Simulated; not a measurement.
# CdGa2Te4: a trial structure relaxed, part 2 of 4

Aim: relax CdGa2Te4 from this start, structure reported for this formula (I-4, No. 82), and see where it ends.

DFT PBE, scalar-relativistic, plane waves, PAW. Earlier steps stand in the parts before.

## (3) Rough relaxation on the coarse mesh

input.yaml

```yaml
crystal:
  lattice:
    - [-3.0465, 3.0465, 5.905]
    - [3.0465, -3.0465, 5.905]
    - [3.0465, 3.0465, -5.905]
  atoms:
    - { symbol: Cd, position: [0.0, 0.0, 0.0] }
    - { symbol: Ga, position: [0.75, 0.25, 0.5] }
    - { symbol: Ga, position: [0.5, 0.5, 0.0] }
    - { symbol: Te, position: [0.395, 0.405, 0.53] }
    - { symbol: Te, position: [0.595, 0.125, 0.99] }
    - { symbol: Te, position: [0.875, 0.865, 0.47] }
    - { symbol: Te, position: [0.135, 0.605, 0.01] }
basis:
  ecutwfc: 420
kpoints:
  mp_grid: { grid: [4, 4, 4] }
hamiltonian:
  xc: pbe
scf:
  occupations: { method: gaussian, width: 0.1 }
  lower_state_search: "off"
output:
  forces: true
  stress: true
  eigenvalues: true
relax:
  adjacent_minimum: "off"
  f_tol: 0.04
  max_steps: 70
  cell: { stress_tol: 0.4 }
```

On the command line:

```
dft run input.yaml --threads 1 --pin off --max-ram 2560MiB --backend cpu --events-out ev --progress --plain --runs-dir out
```

Output:

```text
Warning: RAYON_NUM_THREADS=1 ignored (pool sized by the plan → 1); use --threads N
Engine: dft, aarch64-unknown-linux-gnu
Pseudopotentials: kind: paw
Pseudopotential: Cd, paw, valence charge 20, recommended cutoff 420 eV (normal), Cd.paw
Pseudopotential: Ga, paw, valence charge 13, recommended cutoff 420 eV (normal), Ga.paw
Pseudopotential: Te, paw, valence charge 16, recommended cutoff 420 eV (normal), Te.paw
Functional definition: PBE
  parameter kappa = 0.804
  parameter beta = 0.06672455060314922
  exchange = pbe_x(kappa = kappa, mu = beta*pi^2/3)
  correlation = pbe_c(beta = beta)
Crystal: 7 atoms, lattice volume = 219.221 Å³
Basis set: ecut = 420 eV, 4275 PW (Γ), exchange–correlation on 100×100×100 points (8 copies of the dense FFT grid, shifted against one another)
Bands: 66, of which v1, the nominal top of the filled ones, is band 55 counted from 1 (54 counted from 0)
Symmetry: 4 space group operations
Space group: I-4 (ITA 82), of the structure as read, at distance tolerance 6.0e-5 Å
k-points: 14 of 64 (time reversal used)
Non-local potential: Cd, projectors of the file, l = 0: 3, l = 1: 2, l = 2: 2, l = 3: 1
Non-local potential: Ga, projectors of the file, l = 0: 2, l = 1: 2, l = 2: 3, l = 3: 1
Non-local potential: Te, projectors of the file, l = 0: 2, l = 1: 2, l = 2: 2, l = 3: 2
PAW form: soft (Blöchl's): semilocal exchange-correlation on the pseudo side does not see the compensation charge
PAW one-centre angular grid: Cd, 590 points (default); XC on 64 Gauss nodes
PAW one-centre angular grid: Ga, 590 points (default); XC on 64 Gauss nodes
PAW one-centre angular grid: Te, 590 points (default); XC on 64 Gauss nodes
Initial density: superposition of atomic densities (neutral atoms: chi_scale 0, normalization atom), corrected by the library's trained network
Initial wavefunctions: pseudopotential atomic-orbital guess
Functional: x = pbe(κ = 0.804, μ = 0.2195149727645171), c = pbe(β = 0.06672455060314922)
SCF iter   1: F=—  HF=-43742.704438 eV  |F-HF|=—  |Δ(HF+E_count)|=         —  Δρ=7.65e-4  dr2=1.41e-3  ethr=1.77e-3  ⟨swp⟩=7.3  Hψ=3593  notcnv=0
preconditioner: auto → Resta (q_TF=auto, 2.432 Å⁻¹)  ε∞=3.4  [insulator: Δε(μ)=1.361 eV  Ē_g=12.765 eV  σ=0.100 eV  W_gap=1.00  n_scr=60 (ndim 8)  ℏωp=19.7 eV  f_vac=0.095  D(μ)=0.00/eV (n_scr^D=0)  ε∞_Penn≈3.4]
SCF iter   2: F=—  HF=-43742.705542 eV  |F-HF|=—  |Δ(HF+E_count)|=   1.10e-3  Δρ=4.65e-4  dr2=4.96e-4  ethr=1.28e-6  ⟨swp⟩=3.1  Hψ=2141  notcnv=0
SCF iter   3: F=—  HF=-43742.705811 eV  |F-HF|=—  |Δ(HF+E_count)|=   2.69e-4  Δρ=2.00e-4  dr2=8.73e-5  ethr=4.51e-7  ⟨swp⟩=2.1  Hψ=1150  notcnv=0
SCF iter   4: F=—  HF=-43742.705893 eV  |F-HF|=—  |Δ(HF+E_count)|=   8.19e-5  Δρ=5.08e-5  dr2=7.70e-6  ethr=7.93e-8  ⟨swp⟩=2.0  Hψ=1171  notcnv=0
SCF iter   5: F=—  HF=-43742.705897 eV  |F-HF|=—  |Δ(HF+E_count)|=   3.85e-6  Δρ=3.28e-5  dr2=2.44e-6  ethr=7.00e-9  ⟨swp⟩=2.0  Hψ=1622  notcnv=0
SCF iter   6: F=—  HF=-43742.705897 eV  |F-HF|=—  |Δ(HF+E_count)|=   1.37e-7  Δρ=1.54e-5  dr2=7.73e-7  ethr=2.22e-9  ⟨swp⟩=2.0  Hψ=1300  notcnv=0
SCF iter   7: F=-43742.705897 eV  HF=-43742.705897 eV  |F-HF|=2.73e-9  |Δ(HF+E_count)|=   8.14e-8  Δρ=3.95e-6  dr2=5.15e-8  ethr=9.09e-11  ⟨swp⟩=8.1  Hψ=4044  notcnv=0
SCF 1 converged in 7 iterations: F = -43742.705897 eV  dr2 = 5.15e-8
relax step   1: F+E_penalty+E_count = -43742.70589661 eV  Δ(F+E_penalty+E_count) = +0.000e0 eV  max|allowed force component| = 5.211e-1 eV/Å  Δτ_max = 0.0000 Å  P = +4.376 GPa  Ω = 219.221 Å³  (7 SCF iters, dr2 threshold 1.00e-7 eV, accepted)
Crystal: 7 atoms, lattice volume = 241.223 Å³
Basis set: ecut = 420 eV, 4781 PW (Γ), exchange–correlation on 100×100×100 points (8 copies of the dense FFT grid, shifted against one another)
Initial density: handed on by an earlier stage of this run
Initial wavefunctions: those handed on with the density
iter 1 solved again at ethr=7.60e-5 eV; its pass at ethr=3.10e-3 eV (dr2=8.36e-2 eV) is discarded
SCF iter   1: F=—  HF=-43742.879853 eV  |F-HF|=—  |Δ(HF+E_count)|=         —  Δρ=6.15e-3  dr2=8.43e-2  ethr=7.60e-5  ⟨swp⟩=1.3  Hψ=4805  notcnv=0
preconditioner: auto → Resta (q_TF=auto, 2.394 Å⁻¹)  ε∞=3.4  [insulator: Δε(μ)=0.827 eV  Ē_g=12.192 eV  σ=0.100 eV  W_gap=1.00  n_scr=60 (ndim 8)  ℏωp=18.8 eV  f_vac=0.123  D(μ)=0.00/eV (n_scr^D=0)  ε∞_Penn≈3.4]
SCF iter   2: F=—  HF=-43742.868014 eV  |F-HF|=—  |Δ(HF+E_count)|=   1.18e-2  Δρ=3.16e-3  dr2=2.19e-2  ethr=7.60e-5  ⟨swp⟩=2.9  Hψ=1640  notcnv=0
SCF iter   3: F=—  HF=-43742.868501 eV  |F-HF|=—  |Δ(HF+E_count)|=   4.87e-4  Δρ=7.54e-4  dr2=1.71e-3  ethr=1.99e-5  ⟨swp⟩=2.3  Hψ=1204  notcnv=0
SCF iter   4: F=—  HF=-43742.869105 eV  |F-HF|=—  |Δ(HF+E_count)|=   6.04e-4  Δρ=2.37e-4  dr2=1.50e-4  ethr=1.55e-6  ⟨swp⟩=2.0  Hψ=1598  notcnv=0
SCF iter   5: F=—  HF=-43742.869180 eV  |F-HF|=—  |Δ(HF+E_count)|=   7.50e-5  Δρ=1.27e-4  dr2=3.99e-5  ethr=1.36e-7  ⟨swp⟩=2.9  Hψ=1748  notcnv=0
SCF iter   6: F=—  HF=-43742.869204 eV  |F-HF|=—  |Δ(HF+E_count)|=   2.43e-5  Δρ=4.92e-5  dr2=6.26e-6  ethr=3.62e-8  ⟨swp⟩=2.4  Hψ=1363  notcnv=0
SCF iter   7: F=—  HF=-43742.869213 eV  |F-HF|=—  |Δ(HF+E_count)|=   8.53e-6  Δρ=1.54e-5  dr2=7.03e-7  ethr=5.69e-9  ⟨swp⟩=2.2  Hψ=1688  notcnv=0
SCF iter   8: F=-43742.869215 eV  HF=-43742.869215 eV  |F-HF|=7.26e-8  |Δ(HF+E_count)|=   1.65e-6  Δρ=3.86e-6  dr2=3.84e-8  ethr=6.36e-10  ⟨swp⟩=7.4  Hψ=4091  notcnv=0
SCF 2 converged in 8 iterations: F = -43742.869215 eV  dr2 = 3.84e-8
relax step   2: F+E_penalty+E_count = -43742.86921464 eV  Δ(F+E_penalty+E_count) = -1.633e-1 eV  max|allowed force component| = 3.521e-1 eV/Å  Δτ_max = 0.1541 Å  P = -1.720 GPa  Ω = 241.223 Å³  energy of the carried Pulay correction = -4.310e-3 eV  (8 SCF iters, dr2 threshold 7.00e-7 eV, accepted)
Crystal: 7 atoms, lattice volume = 242.025 Å³
Basis set: ecut = 420 eV, 4813 PW (Γ), exchange–correlation on 100×100×100 points (8 copies of the dense FFT grid, shifted against one another)
iter 1 solved again at ethr=6.22e-5 eV; its pass at ethr=3.10e-3 eV (dr2=6.84e-2 eV) is discarded
SCF iter   1: F=—  HF=-43742.995755 eV  |F-HF|=—  |Δ(HF+E_count)|=         —  Δρ=4.68e-3  dr2=5.70e-2  ethr=6.22e-5  ⟨swp⟩=1.4  Hψ=3653  notcnv=0
preconditioner: auto → Resta (q_TF=auto, 2.392 Å⁻¹)  ε∞=3.3  [insulator: Δε(μ)=1.037 eV  Ē_g=12.346 eV  σ=0.100 eV  W_gap=1.00  n_scr=60 (ndim 8)  ℏωp=18.8 eV  f_vac=0.123  D(μ)=0.00/eV (n_scr^D=0)  ε∞_Penn≈3.3]
SCF iter   2: F=—  HF=-43742.982700 eV  |F-HF|=—  |Δ(HF+E_count)|=   1.31e-2  Δρ=2.38e-3  dr2=1.11e-2  ethr=5.18e-5  ⟨swp⟩=3.0  Hψ=1638  notcnv=0
SCF iter   3: F=—  HF=-43742.981133 eV  |F-HF|=—  |Δ(HF+E_count)|=   1.57e-3  Δρ=6.44e-4  dr2=9.10e-4  ethr=1.01e-5  ⟨swp⟩=2.0  Hψ=1316  notcnv=0
SCF iter   4: F=—  HF=-43742.981229 eV  |F-HF|=—  |Δ(HF+E_count)|=   9.61e-5  Δρ=2.68e-4  dr2=1.49e-4  ethr=8.28e-7  ⟨swp⟩=2.0  Hψ=1358  notcnv=0
SCF iter   5: F=—  HF=-43742.981130 eV  |F-HF|=—  |Δ(HF+E_count)|=   9.92e-5  Δρ=9.15e-5  dr2=2.01e-5  ethr=1.35e-7  ⟨swp⟩=2.7  Hψ=1369  notcnv=0
SCF iter   6: F=—  HF=-43742.981145 eV  |F-HF|=—  |Δ(HF+E_count)|=   1.53e-5  Δρ=3.44e-5  dr2=2.81e-6  ethr=1.82e-8  ⟨swp⟩=2.0  Hψ=1302  notcnv=0
SCF iter   7: F=-43742.981146 eV  HF=-43742.981146 eV  |F-HF|=2.02e-7  |Δ(HF+E_count)|=   1.18e-6  Δρ=9.31e-6  dr2=2.89e-7  ethr=6.36e-10  ⟨swp⟩=7.9  Hψ=4756  notcnv=0
SCF 3 converged in 7 iterations: F = -43742.981146 eV  dr2 = 2.89e-7
relax step   3: F+E_penalty+E_count = -43742.98114645 eV  Δ(F+E_penalty+E_count) = -1.119e-1 eV  max|allowed force component| = 7.609e-2 eV/Å  Δτ_max = 0.1314 Å  P = -0.536 GPa  Ω = 242.025 Å³  energy of the carried Pulay correction = -4.459e-3 eV  (7 SCF iters, dr2 threshold 7.00e-7 eV, accepted)
Crystal: 7 atoms, lattice volume = 236.292 Å³
Basis set: ecut = 420 eV, 4637 PW (Γ), exchange–correlation on 100×100×100 points (8 copies of the dense FFT grid, shifted against one another)
iter 1 solved again at ethr=5.18e-6 eV; its pass at ethr=3.10e-3 eV (dr2=5.70e-3 eV) is discarded
SCF iter   1: F=—  HF=-43742.997677 eV  |F-HF|=—  |Δ(HF+E_count)|=         —  Δρ=1.37e-3  dr2=5.82e-3  ethr=5.18e-6  ⟨swp⟩=2.5  Hψ=4509  notcnv=0
preconditioner: auto → Resta (q_TF=auto, 2.402 Å⁻¹)  ε∞=3.3  [insulator: Δε(μ)=1.038 eV  Ē_g=12.415 eV  σ=0.100 eV  W_gap=1.00  n_scr=60 (ndim 8)  ℏωp=19.0 eV  f_vac=0.106  D(μ)=0.00/eV (n_scr^D=0)  ε∞_Penn≈3.3]
SCF iter   2: F=—  HF=-43742.996281 eV  |F-HF|=—  |Δ(HF+E_count)|=   1.40e-3  Δρ=6.43e-4  dr2=8.93e-4  ethr=5.18e-6  ⟨swp⟩=3.0  Hψ=1638  notcnv=0
SCF iter   3: F=—  HF=-43742.996192 eV  |F-HF|=—  |Δ(HF+E_count)|=   8.94e-5  Δρ=2.20e-4  dr2=1.12e-4  ethr=8.11e-7  ⟨swp⟩=2.0  Hψ=1358  notcnv=0
SCF iter   4: F=—  HF=-43742.996176 eV  |F-HF|=—  |Δ(HF+E_count)|=   1.61e-5  Δρ=9.33e-5  dr2=1.86e-5  ethr=1.02e-7  ⟨swp⟩=2.0  Hψ=1382  notcnv=0
SCF iter   5: F=—  HF=-43742.996171 eV  |F-HF|=—  |Δ(HF+E_count)|=   4.78e-6  Δρ=2.88e-5  dr2=2.34e-6  ethr=1.69e-8  ⟨swp⟩=2.0  Hψ=1403  notcnv=0
SCF iter   6: F=-43742.996174 eV  HF=-43742.996174 eV  |F-HF|=1.76e-7  |Δ(HF+E_count)|=   3.10e-6  Δρ=1.26e-5  dr2=3.58e-7  ethr=6.36e-10  ⟨swp⟩=7.5  Hψ=4363  notcnv=0
SCF 4 converged in 6 iterations: F = -43742.996174 eV  dr2 = 3.58e-7
relax step   4: F+E_penalty+E_count = -43742.99617434 eV  Δ(F+E_penalty+E_count) = -1.503e-2 eV  max|allowed force component| = 1.498e-2 eV/Å  Δτ_max = 0.0321 Å  P = -0.009 GPa  Ω = 236.292 Å³  energy of the carried Pulay correction = -3.380e-3 eV  (6 SCF iters, dr2 threshold 7.00e-7 eV, accepted)
Initial wavefunctions: pseudopotential atomic-orbital guess (no wavefunctions were taken with the density)
iter 1 solved again at ethr=3.94e-7 eV; its pass at ethr=3.10e-3 eV (dr2=4.33e-4 eV) is discarded
SCF iter   1: F=—  HF=-43742.980866 eV  |F-HF|=—  |Δ(HF+E_count)|=         —  Δρ=5.19e-4  dr2=2.26e-5  ethr=3.94e-7  ⟨swp⟩=3.9  Hψ=5790  notcnv=0
preconditioner: auto → Resta (q_TF=auto, 2.402 Å⁻¹)  ε∞=3.4  [insulator: Δε(μ)=1.052 eV  Ē_g=12.405 eV  σ=0.100 eV  W_gap=1.00  n_scr=60 (ndim 8)  ℏωp=19.0 eV  f_vac=0.109  D(μ)=0.00/eV (n_scr^D=0)  ε∞_Penn≈3.4]
SCF iter   2: F=—  HF=-43742.994507 eV  |F-HF|=—  |Δ(HF+E_count)|=   1.36e-2  Δρ=2.63e-4  dr2=5.34e-6  ethr=2.06e-8  ⟨swp⟩=2.1  Hψ=1360  notcnv=0
SCF iter   3: F=—  HF=-43742.999064 eV  |F-HF|=—  |Δ(HF+E_count)|=   4.56e-3  Δρ=4.78e-5  dr2=3.32e-7  ethr=4.85e-9  ⟨swp⟩=2.0  Hψ=1358  notcnv=0
SCF iter   4: F=—  HF=-43742.999209 eV  |F-HF|=—  |Δ(HF+E_count)|=   1.46e-4  Δρ=1.04e-5  dr2=7.00e-8  ethr=3.02e-10  ⟨swp⟩=2.0  Hψ=1358  notcnv=0
SCF iter   5: F=—  HF=-43742.999214 eV  |F-HF|=—  |Δ(HF+E_count)|=   4.34e-6  Δρ=3.01e-6  dr2=1.60e-8  ethr=6.37e-11  ⟨swp⟩=2.1  Hψ=1338  notcnv=0
SCF iter   6: F=-43742.999214 eV  HF=-43742.999214 eV  |F-HF|=1.30e-8  |Δ(HF+E_count)|=   3.59e-7  Δρ=9.53e-7  dr2=4.37e-9  ethr=4.07e-12  ⟨swp⟩=6.4  Hψ=3398  notcnv=0
SCF 5 converged in 6 iterations: F = -43742.999214 eV  dr2 = 4.37e-9
relax step   5: F+E_penalty+E_count = -43742.99921394 eV  Δ(F+E_penalty+E_count) = -3.040e-3 eV  max|allowed force component| = 1.489e-2 eV/Å  Δτ_max = 0.0000 Å  P = -0.016 GPa  Ω = 236.292 Å³  stress off target by 4.22e-2 GPa  SCF on the basis re-selected at this cell (its energy is not comparable with the rows above)  (6 SCF iters)
basis re-selected at this cell: Δ(F+E_penalty+E_count) = -3.040e-3 eV, ΔP = -0.007 GPa vs the last step (what re-selecting the basis moved, of the pressure what is left beyond the Pulay correction that the steps carried, after the strain that the cell walked since its last selection, with what the two solves' SCF thresholds leave and, on support functions, any second-order correction that the steps lacked; it is no measure of the basis error at this ecutwfc). This SCF's stress stands 4.22e-2 GPa from its target on what of the cell is left free (relax.cell.stress_tol is 4.00e-1 GPa) and its largest allowed force component is 1.49e-2 eV/Å (relax.f_tol is 4.00e-2 eV/Å): within both
SCF converged after 6 iterations
Free energy (F): -43742.999214 eV
Harris-Foulkes:  -43742.999214 eV  (|F-HF|=1.30e-8)
Internal energy: -43742.999214 eV  (E = F + TS)
E sigma→0 (E₀):  -43742.999214 eV
Fermi energy:    6.950067 eV
--- Per-component energies (eV) ---
  E_band       = -1836.132976
  E_kinetic    = 1453.930646
  E_local      = -14354.104096  (includes V_loc(G=0)·N_el)
  E_nonlocal   = -357.328595
  E_hartree    = 7528.443314
  E_xc         = -809.024075
  E_vxc        = -749.925260  (∫ρ·V_xc dr)
  E_paw        = -26711.988060  (= ΣΔE_a)
  E_vpaw       = -2885.597142  (= ΣTr[D̂ρ^β])
  E_aug_tail   = -0.000988  (compensation charges beyond the density's cutoff)
  E_ewald      = -10492.927361
  E_smearing   = -0.000000  (= −TS)
  E_closure    = 0.000000  (closes the sum)
  Σ components = -43742.999214   (vs F -43742.999214, Δ=0.00e0)
--- Forces (eV/Å), atoms counted from 1 ---
  atom   1  Cd     0.00000000    -0.00000000     0.00000000
  atom   2  Ga    -0.00000000    -0.00000000     0.00000000
  atom   3  Ga     0.00000000     0.00000000     0.00000000
  atom   4  Te     0.01488949    -0.00395488    -0.00246222
  atom   5  Te    -0.00395488    -0.01488949     0.00246222
  atom   6  Te    -0.01488949     0.00395488    -0.00246222
  atom   7  Te     0.00395488     0.01488949     0.00246222
  max |Σ_I F_I| component: 1.73e-17 eV/Å
--- Stress (GPa, compression-positive) ---
       -0.002740       0.000000      -0.000000
       -0.000000      -0.002740      -0.000000
       -0.000000      -0.000000      -0.042242
  P = ⅓ Tr σ = -0.0159 GPa (-0.159 kbar)
--- Band table (eV; the first three rows and the last of 14) ---
  k-point 0: bands = ["-95.6449", "-56.7152", "-56.7010", "-56.7010", "-29.7242", "-29.7241", "-29.7239", "-29.7239", "-29.7233", "-29.7232", "-29.7222", "-29.7222", "-29.6527", "-29.6521", "-29.6521", "-29.6520", "-29.6210", "-29.6206", "-29.6201", "-29.6201", "-29.6062", "-29.6058", "-29.6056", "-29.6056", "-8.2801", "-8.2615", "-8.2615", "-8.2197", "-8.2197", "-8.2174", "-8.2113", "-8.2024", "-8.1785", "-8.1750", "-5.1399", "-3.8095", "-3.8095", "-3.7418", "-1.5722", "-1.5424", "-1.4928", "-1.4928", "-1.4908", "0.0248", "1.4774", "3.2045", "3.2979", "3.5942", "3.5942", "4.2066", "4.7574", "4.7574", "6.2987", "6.4215", "6.4215", "7.4722", "8.3031", "8.9497", "10.1178", "10.3514", "10.3514", "10.5658", "11.4302", "11.4302", "12.5933", "12.6156"]
  k-point 1: bands = ["-95.6449", "-56.7152", "-56.7010", "-56.7010", "-29.7242", "-29.7240", "-29.7239", "-29.7237", "-29.7232", "-29.7231", "-29.7225", "-29.7224", "-29.6526", "-29.6522", "-29.6521", "-29.6520", "-29.6209", "-29.6205", "-29.6202", "-29.6202", "-29.6061", "-29.6058", "-29.6057", "-29.6057", "-8.2826", "-8.2593", "-8.2568", "-8.2261", "-8.2237", "-8.2147", "-8.2108", "-8.2018", "-8.1785", "-8.1747", "-4.8885", "-4.0055", "-3.9361", "-3.7820", "-1.5723", "-1.5614", "-1.5381", "-1.5105", "-1.4852", "0.2531", "1.3376", "2.8245", "3.3623", "3.7960", "4.1546", "4.3593", "4.7673", "5.0831", "5.3636", "5.7650", "6.2686", "8.4029", "8.6349", "9.3060", "10.2079", "10.4937", "10.6591", "10.8637", "11.1838", "11.7164", "12.0239", "12.6988"]
  k-point 2: bands = ["-95.6449", "-56.7152", "-56.7010", "-56.7010", "-29.7241", "-29.7240", "-29.7238", "-29.7235", "-29.7233", "-29.7229", "-29.7227", "-29.7226", "-29.6524", "-29.6522", "-29.6521", "-29.6521", "-29.6208", "-29.6205", "-29.6203", "-29.6202", "-29.6060", "-29.6058", "-29.6057", "-29.6057", "-8.2849", "-8.2569", "-8.2492", "-8.2348", "-8.2268", "-8.2137", "-8.2102", "-8.2013", "-8.1785", "-8.1744", "-4.4166", "-4.3289", "-3.9940", "-3.9550", "-1.5815", "-1.5631", "-1.5445", "-1.5265", "-1.5084", "0.7170", "0.8061", "2.2940", "3.4492", "3.7108", "4.1849", "5.0795", "5.2998", "5.5456", "5.7343", "5.9474", "6.0026", "7.6837", "7.8916", "9.2558", "10.2237", "10.7556", "10.8790", "11.2909", "11.3056", "11.3931", "11.9903", "12.4447"]
  k-point 13: bands = ["-95.6449", "-56.7152", "-56.7010", "-56.7010", "-29.7244", "-29.7244", "-29.7238", "-29.7238", "-29.7233", "-29.7227", "-29.7223", "-29.7223", "-29.6527", "-29.6521", "-29.6521", "-29.6521", "-29.6211", "-29.6204", "-29.6201", "-29.6201", "-29.6064", "-29.6056", "-29.6056", "-29.6055", "-8.2761", "-8.2634", "-8.2634", "-8.2223", "-8.2172", "-8.2172", "-8.2130", "-8.2018", "-8.1781", "-8.1752", "-4.6414", "-4.4454", "-3.8182", "-3.8182", "-1.6209", "-1.5599", "-1.5389", "-1.5187", "-1.5187", "0.7886", "0.9665", "3.1528", "4.0334", "4.0334", "4.1147", "4.8713", "4.8819", "5.1700", "5.1700", "5.5941", "5.5941", "7.8197", "7.9414", "8.8914", "8.8914", "8.9865", "9.6109", "10.4489", "11.5459", "12.4199", "12.4199", "13.0611"]
--- Relaxed structure (4 steps of the walk, 4 accepted, 1 SCFs on fresh bases) ---
  F+E_penalty+E_count = -43742.99921394 eV   max|allowed force component| = 1.489e-2 eV/Å   (the final SCF, on the basis selected at the relaxed cell)
  cell:  # Å, volume = 236.2917 Å³
    - [-3.1352292255930085, 3.1352292255930085, 6.009659511479306]
    - [3.1352292255930085, -3.1352292255930085, 6.009659511479306]
    - [3.1352292255930085, 3.1352292255930085, -6.009659511479306]
  atoms:
    - { symbol: Cd, position: [-4.828905580445231e-19, 1.6786969647774295e-19, -6.507602545222526e-19] }
    - { symbol: Ga, position: [0.75, 0.25, 0.5] }
    - { symbol: Ga, position: [0.5, 0.5, -6.507602545222616e-19] }
    - { symbol: Te, position: [0.3912371066562971, 0.4118151452185931, 0.5273932410154687] }
    - { symbol: Te, position: [0.5881848547814068, 0.11557809579687567, 0.979421961437704] }
    - { symbol: Te, position: [0.8844219042031243, 0.8638438656408283, 0.4726067589845312] }
    - { symbol: Te, position: [0.13615613435917168, 0.6087628933437028, 0.020578038562296008] }
```

Run time: 1.8 min. Hardware: 1 thread of Arm Neoverse V2, shared host; peak memory 0.55 GiB.

The steps of the relaxation:

```csv
step,energy from step 1 (eV/cell),largest force component (eV/Å),pressure (GPa),volume (Å³)
1,0.0000,0.5211,4.38,219.22
2,-0.1633,0.3521,-1.72,241.22
3,-0.2752,0.0761,-0.54,242.02
4,-0.2903,0.0150,-0.01,236.29
5,-0.2933,0.0149,-0.02,236.29
```

Step 1 is the start. Step 5 repeats the geometry before it on a plane-wave basis chosen anew for that cell, so its energy need not be comparable with the rows above.

Lengths and angles in the start's conventional setting:

|  | before | after | change |
| --- | --- | --- | --- |
| a (Å) | 6.093 | 6.270 | +2.9 % |
| b (Å) | 6.093 | 6.270 | +2.9 % |
| c (Å) | 11.810 | 12.019 | +1.8 % |
| volume (Å³/atom) | 31.32 | 33.76 | +7.8 % |
| shortest distance (Å) | 2.578 | 2.673 | +3.7 % |
| space group (0.01 Å) | I-4 | I-4 | same |

Forces and stress were held to the start's 4 operations: a distortion of lower symmetry was not tested.

[end of part 2 of 4]
